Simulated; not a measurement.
# C₂H₁₁GeNSi: single points with varied inputs

Aim: run C₂H₁₁GeNSi under a spread of inputs, and see what each costs and gives.

Program: an electronic-structure code, Gaussian basis. Level of theory: the settings change from run to run. These are calculated values, not measurements.

### 1 The relaxed structure

The geometry comes from an earlier relaxation with PBE0-D4 in a triple-zeta def2 set; it is a stationary point, not always the lowest conformer.

16 atoms, charge 0, spin multiplicity 1.

Atoms are counted from 1 here; the program's logs count them from 0.

Bond lengths: C1–Si2 1.870 Å, C1–H6 1.093 Å, C1–H7 1.094 Å, C1–H8 1.093 Å, Si2–N3 1.722 Å, Si2–H9 1.488 Å, Si2–H10 1.493 Å, N3–C4 1.455 Å, N3–Ge5 1.838 Å, C4–H11 1.096 Å, C4–H12 1.098 Å, C4–H13 1.095 Å, Ge5–H14 1.533 Å, Ge5–H15 1.545 Å, Ge5–H16 1.541 Å. Angles: Si2–C1–H6 111.1°, Si2–C1–H7 110.6°, Si2–C1–H8 111.1°, H6–C1–H7 107.7°, H6–C1–H8 108.1°, H7–C1–H8 108.2°, C1–Si2–N3 114.3°, C1–Si2–H9 109.5°, C1–Si2–H10 107.8°, N3–Si2–H9 107.2°, N3–Si2–H10 108.3°, H9–Si2–H10 109.8°, Si2–N3–C4 118.6°, Si2–N3–Ge5 124.6°, C4–N3–Ge5 115.8°, N3–C4–H11 111.3°, N3–C4–H12 113.0°, N3–C4–H13 110.5° and more.

### 2 BHLYP/cc-pVTZ-DK

Options: unrestricted orbitals, density fitting with cc-pVTZ-jkfit, high accuracy.

The input, in.yaml:

```yaml
crystal:
  periodic: [false, false, false]
  atoms:
    - {symbol: C, position_ang: [-0.272902, -0.352981, 2.302106]}
    - {symbol: Si, position_ang: [0.621575, -0.872955, 0.744722]}
    - {symbol: N, position_ang: [0.092382, -0.063083, -0.679828]}
    - {symbol: C, position_ang: [-1.239374, -0.350651, -1.190925]}
    - {symbol: Ge, position_ang: [0.954159, 1.365955, -1.449649]}
    - {symbol: H, position_ang: [-1.349080, -0.523646, 2.212655]}
    - {symbol: H, position_ang: [0.085360, -0.927806, 3.160979]}
    - {symbol: H, position_ang: [-0.114474, 0.707720, 2.512296]}
    - {symbol: H, position_ang: [2.076576, -0.598302, 0.890955]}
    - {symbol: H, position_ang: [0.400670, -2.338083, 0.559873]}
    - {symbol: H, position_ang: [-1.255143, -0.341359, -2.286814]}
    - {symbol: H, position_ang: [-1.996472, 0.364315, -0.842782]}
    - {symbol: H, position_ang: [-1.563166, -1.349469, -0.879307]}
    - {symbol: H, position_ang: [2.367984, 1.446861, -0.862059]}
    - {symbol: H, position_ang: [0.183247, 2.676045, -1.174655]}
    - {symbol: H, position_ang: [0.985457, 1.134935, -2.973267]}
basis:
  gaussian: {orbitals: cc-pVTZ-DK, fitting: {mean_field: cc-pVTZ-jkfit}}
magnetization: {spin_polarized: true, initial_magnetization: 0}
hamiltonian: {xc: {name: BHLYP}}
accuracy: high
```

The run is started by

```bash
dft run in.yaml --threads 4 --pin off --events-out ev --progress --plain --max-ram 11315MiB
```

What it wrote:

```text
Functional definition: BHLYP
  name "BHLYP"
  cite "Becke, J. Chem. Phys. 98, 1372 (1993) doi:10.1063/1.464304"
  cite "Becke, Phys. Rev. A 38, 3098 (1988) doi:10.1103/PhysRevA.38.3098"
  cite "Lee, Yang & Parr, Phys. Rev. B 37, 785 (1988) doi:10.1103/PhysRevB.37.785"
  parameter a = 0.5
  exchange = (1 - a)*b88_x + a*exact_x
  correlation = lyp_c
895 factors; integrals over basis functions are off by at most 7.3e-1 eV
mean field evaluation 1: about -68742.2667 eV, gradient 4.3e1 eV
mean field evaluation 2: about -68740.1543 eV, gradient 4.7e1 eV
mean field evaluation 4: about -68749.9539 eV, gradient 2.2e0 eV
mean field evaluation 8: about -68749.9747 eV, gradient 6.1e-2 eV
mean field evaluation 16: about -68749.9747 eV, gradient 8.6e-6 eV
mean field -68749.97473025 eV, -2526.5149709302 hartree, gradient 5.0e-8 eV, S^2 0.000000; 0 other end points of the search recorded, 0 dependent functions left out
reference -68749.97476761 eV, -2526.5149723031 hartree; 38, 38 occupied and 283, 283 virtual orbitals, 895 factors
Total energy: -68749.97476761 eV, -2526.5149723031 hartree
Relativity: scalar
```

Wall time 6 s (4 threads of AMD EPYC 9R45, shared host); peak memory 1.1 GiB.

⟨S²⟩ 0.000.

### 3 r2SCAN/aug-cc-pVDZ

This run has rVV10 dispersion.

Edit in.yaml of step 2 so:

```diff
@@ -20,5 +20,4 @@
 basis:
-  gaussian: {orbitals: cc-pVTZ-DK, fitting: {mean_field: cc-pVTZ-jkfit}}
-magnetization: {spin_polarized: true, initial_magnetization: 0}
-hamiltonian: {xc: {name: BHLYP}}
-accuracy: high
+  gaussian: {orbitals: aug-cc-pVDZ}
+hamiltonian: {xc: {name: r2SCAN}, dispersion: rvv10}
+output: {forces: true}
```

The command is unchanged.

What it wrote, cut to the lines that bear on the results:

```text
Functional definition: r2SCAN+rVV10
  name "r2SCAN+rVV10"
  cite "Furness, Kaplan, Ning, Perdew & Sun, J. Phys. Chem. Lett. 11, 8208 (2020) doi:10.1021/acs.jpclett.0c02405"
  cite "Furness, Kaplan, Ning, Perdew & Sun, J. Phys. Chem. Lett. 11, 9248 (2020) doi:10.1021/acs.jpclett.0c03077"
  cite "Vydrov & Van Voorhis, J. Chem. Phys. 133, 244103 (2010) doi:10.1063/1.3521275"
  cite "Sabatini, Gorni & de Gironcoli, Phys. Rev. B 87, 041108(R) (2013) doi:10.1103/PhysRevB.87.041108"
  cite "Ning et al., Phys. Rev. B 106, 075422 (2022) doi:10.1103/PhysRevB.106.075422"
  parent "r2scan"
[...]
2192 factors; their error is unknown
[...]
mean field -68132.67316265 eV, -2503.8295567428 hartree, gradient 2.5e-5 eV, S^2 0.000000; 0 other end points of the search recorded, 0 dependent functions left out
[...]
Atom 6 at     0.085360    -0.927806     3.160979 Å, force     0.061393    -0.116671     0.193774 eV/Å
Atom 7 at    -0.114474     0.707720     2.512296 Å, force     0.022207     0.233767     0.055574 eV/Å
Atom 8 at     2.076576    -0.598302     0.890955 Å, force     0.185330     0.029983     0.018560 eV/Å
Atom 9 at     0.400670    -2.338083     0.559873 Å, force    -0.038166    -0.196977    -0.034389 eV/Å
Atom 10 at    -1.255143    -0.341359    -2.286814 Å, force    -0.002286     0.005800    -0.240045 eV/Å
Atom 11 at    -1.996472     0.364315    -0.842782 Å, force    -0.187736     0.167234     0.079278 eV/Å
Atom 12 at    -1.563166    -1.349469    -0.879307 Å, force    -0.065784    -0.215994     0.073192 eV/Å
Atom 13 at     2.367984     1.446861    -0.862059 Å, force    -0.017285    -0.012048     0.000536 eV/Å
Atom 14 at     0.183247     2.676045    -1.174655 Å, force    -0.010578     0.008110     0.000535 eV/Å
Atom 15 at     0.985457     1.134935    -2.973267 Å, force    -0.008093    -0.006494     0.000509 eV/Å
Dipole moment:    -0.161626     0.078743     0.012385 e Å
```

Wall time 4.7 s (4 threads of AMD EPYC 9R45, shared host); peak memory 0.51 GiB.

Largest force 0.642 eV/Å, dipole 0.87 D.

### 4 r2SCAN0/pcseg-2

This run has density fitting with def2-universal-jkfit, D3(BJ) with three-body dispersion, the search for lower states set to full.

Edit in.yaml of step 3 so:

```diff
@@ -20,4 +20,5 @@
 basis:
-  gaussian: {orbitals: aug-cc-pVDZ}
-hamiltonian: {xc: {name: r2SCAN}, dispersion: rvv10}
+  gaussian: {orbitals: pcseg-2, fitting: {mean_field: def2-universal-jkfit}}
+hamiltonian: {xc: {name: r2SCAN0}, dispersion: d3bjatm}
+scf: {lower_state_search: full}
 output: {forces: true}
```

Same command.

What it wrote, cut to the lines that bear on the results:

```text
Functional definition: r2SCAN0
  name "r2SCAN0"
  cite "Bursch, Neugebauer, Ehlert & Grimme, J. Chem. Phys. 156, 134105 (2022) doi:10.1063/5.0086040"
  cite "Furness, Kaplan, Ning, Perdew & Sun, J. Phys. Chem. Lett. 11, 8208 (2020) doi:10.1021/acs.jpclett.0c02405"
  cite "Furness, Kaplan, Ning, Perdew & Sun, J. Phys. Chem. Lett. 11, 9248 (2020) doi:10.1021/acs.jpclett.0c03077"
  parent r2scan
[...]
819 factors; integrals over basis functions are off by at most 1.2e0 eV
[...]
mean field -68138.42767865 eV, -2504.0410313053 hartree, gradient 1.7e-5 eV, S^2 0.000000; 0 other end points of the search recorded, 0 dependent functions left out
[...]
reference -68138.42769634 eV, -2504.0410319554 hartree; 38, 38 occupied and 283, 283 virtual orbitals, 819 factors
Total energy: -68138.56068066 eV, -2504.0459190389 hartree
[...]
Atom 6 at     0.085360    -0.927806     3.160979 Å, force    -0.067470     0.104382    -0.148987 eV/Å
Atom 7 at    -0.114474     0.707720     2.512296 Å, force    -0.031148    -0.184352    -0.032088 eV/Å
Atom 8 at     2.076576    -0.598302     0.890955 Å, force    -0.136540    -0.026941    -0.008313 eV/Å
Atom 9 at     0.400670    -2.338083     0.559873 Å, force     0.019282     0.134248     0.021249 eV/Å
Atom 10 at    -1.255143    -0.341359    -2.286814 Å, force     0.011664    -0.000908     0.203209 eV/Å
Atom 11 at    -1.996472     0.364315    -0.842782 Å, force     0.145313    -0.124418    -0.057514 eV/Å
Atom 12 at    -1.563166    -1.349469    -0.879307 Å, force     0.061353     0.181657    -0.053825 eV/Å
Atom 13 at     2.367984     1.446861    -0.862059 Å, force    -0.171279    -0.009180    -0.070565 eV/Å
Atom 14 at     0.183247     2.676045    -1.174655 Å, force     0.083851    -0.152600    -0.028587 eV/Å
Atom 15 at     0.985457     1.134935    -2.973267 Å, force    -0.003921     0.025753     0.181905 eV/Å
Dipole moment:    -0.162900     0.085733     0.005020 e Å
```

It took 3 s on 4 threads of AMD EPYC 9R45, shared host; peak memory 0.73 GiB.

Largest force 0.204 eV/Å, dipole 0.88 D.

### 5 PBE/def2-SVP

Edit in.yaml of step 4 so:

```diff
@@ -20,5 +20,4 @@
 basis:
-  gaussian: {orbitals: pcseg-2, fitting: {mean_field: def2-universal-jkfit}}
-hamiltonian: {xc: {name: r2SCAN0}, dispersion: d3bjatm}
-scf: {lower_state_search: full}
+  gaussian: {orbitals: def2-SVP}
+hamiltonian: {xc: {name: PBE}}
 output: {forces: true}
```

Same command.

What it wrote, cut to the lines that bear on the results:

```text
Functional definition: PBE
  name "PBE"
  cite "Perdew, Burke & Ernzerhof, Phys. Rev. Lett. 77, 3865 (1996) doi:10.1103/PhysRevLett.77.3865"
  parent pbe
[...]
1673 factors; their error is unknown
[...]
mean field -68109.38065119 eV, -2502.9735727348 hartree, gradient 4.7e-5 eV, S^2 0.000000; 0 other end points of the search recorded, 0 dependent functions left out
[...]
reference -68109.38069518 eV, -2502.9735743515 hartree; 38, 38 occupied and 109, 109 virtual orbitals, 1673 factors
Total energy: -68109.38069518 eV, -2502.9735743515 hartree
Atom 0 at    -0.272902    -0.352981     2.302106 Å, force     0.088980    -0.056090    -0.125224 eV/Å
Atom 1 at     0.621575    -0.872955     0.744722 Å, force     0.254027    -0.280616     0.460728 eV/Å
Atom 2 at     0.092382    -0.063083    -0.679828 Å, force    -0.195894     0.109672    -0.434728 eV/Å
[...]
Atom 6 at     0.085360    -0.927806     3.160979 Å, force     0.168705    -0.284691     0.435170 eV/Å
Atom 7 at    -0.114474     0.707720     2.512296 Å, force     0.075912     0.530646     0.111883 eV/Å
Atom 8 at     2.076576    -0.598302     0.890955 Å, force     0.324057     0.046111     0.040385 eV/Å
Atom 9 at     0.400670    -2.338083     0.559873 Å, force    -0.043679    -0.338450    -0.036432 eV/Å
Atom 10 at    -1.255143    -0.341359    -2.286814 Å, force    -0.055617     0.000991    -0.574409 eV/Å
Atom 11 at    -1.996472     0.364315    -0.842782 Å, force    -0.451091     0.355372     0.151133 eV/Å
Atom 12 at    -1.563166    -1.349469    -0.879307 Å, force    -0.197150    -0.504865     0.141681 eV/Å
Atom 13 at     2.367984     1.446861    -0.862059 Å, force     0.216205     0.013970     0.085718 eV/Å
Atom 14 at     0.183247     2.676045    -1.174655 Å, force    -0.112641     0.227622     0.031347 eV/Å
Atom 15 at     0.985457     1.134935    -2.973267 Å, force     0.008005    -0.024971    -0.247508 eV/Å
Dipole moment:    -0.176243     0.079338     0.010666 e Å
```

It took 0.8 s on 4 threads of AMD EPYC 9R45, shared host.

Largest force 0.596 eV/Å, dipole 0.93 D.

### 6 HF/ANO-RCC-VTZP

Options: charge -1, multiplicity 2.

Edit in.yaml of step 5 so:

```diff
@@ -20,4 +20,6 @@
 basis:
-  gaussian: {orbitals: def2-SVP}
-hamiltonian: {xc: {name: PBE}}
+  gaussian: {orbitals: ANO-RCC-VTZP}
+total_charge: -1
+magnetization: {spin_polarized: true, initial_magnetization: 1}
+hamiltonian: {xc: {name: HF}}
 output: {forces: true}
```

Launched as before.

What it wrote, cut to the lines that bear on the results:

```text
Functional definition: HF
  name "HF"
  cite "Fock, Z. Phys. 61, 126 (1930) doi:10.1007/BF01340294"
  parent pbe
[...]
2603 factors; their error is unknown
[...]
mean field -68663.54394980 eV, -2523.3386983334 hartree, gradient 6.8e-6 eV, S^2 0.750478; 3 other end points of the search recorded, 0 dependent functions left out
[...]
reference -68663.54394980 eV, -2523.3386983334 hartree; 39, 38 occupied and 282, 283 virtual orbitals, 2603 factors
Total energy: -68663.54394980 eV, -2523.3386983334 hartree
Relativity: scalar
Atom 0 at    -0.272902    -0.352981     2.302106 Å, force    -0.119431     0.060196     0.315100 eV/Å
Atom 1 at     0.621575    -0.872955     0.744722 Å, force    -0.154907     0.065103    -0.265193 eV/Å
Atom 2 at     0.092382    -0.063083    -0.679828 Å, force     0.475845     0.087638     0.065351 eV/Å
[...]
Atom 6 at     0.085360    -0.927806     3.160979 Å, force    -0.084171     0.124883    -0.145302 eV/Å
Atom 7 at    -0.114474     0.707720     2.512296 Å, force    -0.098017    -0.301305    -0.043100 eV/Å
Atom 8 at     2.076576    -0.598302     0.890955 Å, force    -0.123168    -0.118250     0.009298 eV/Å
Atom 9 at     0.400670    -2.338083     0.559873 Å, force     0.132593     0.132414     0.045344 eV/Å
Atom 10 at    -1.255143    -0.341359    -2.286814 Å, force    -0.004516    -0.004165     0.347444 eV/Å
Atom 11 at    -1.996472     0.364315    -0.842782 Å, force     0.287857    -0.281076    -0.119169 eV/Å
Atom 12 at    -1.563166    -1.349469    -0.879307 Å, force     0.031714     0.329613    -0.111412 eV/Å
Atom 13 at     2.367984     1.446861    -0.862059 Å, force    -0.043184     0.034977    -0.094543 eV/Å
Atom 14 at     0.183247     2.676045    -1.174655 Å, force     0.188376    -0.180673    -0.081371 eV/Å
Atom 15 at     0.985457     1.134935    -2.973267 Å, force     0.074897     0.038952     0.098329 eV/Å
Dipole moment:     1.259543    -0.109877    -0.643325 e Å
```

It took 54 s on 4 threads of AMD EPYC 9R45, shared host; peak memory 2.9 GiB.

Largest force 0.542 eV/Å, ⟨S²⟩ 0.750.

(Part 1 of 2 ends here.)
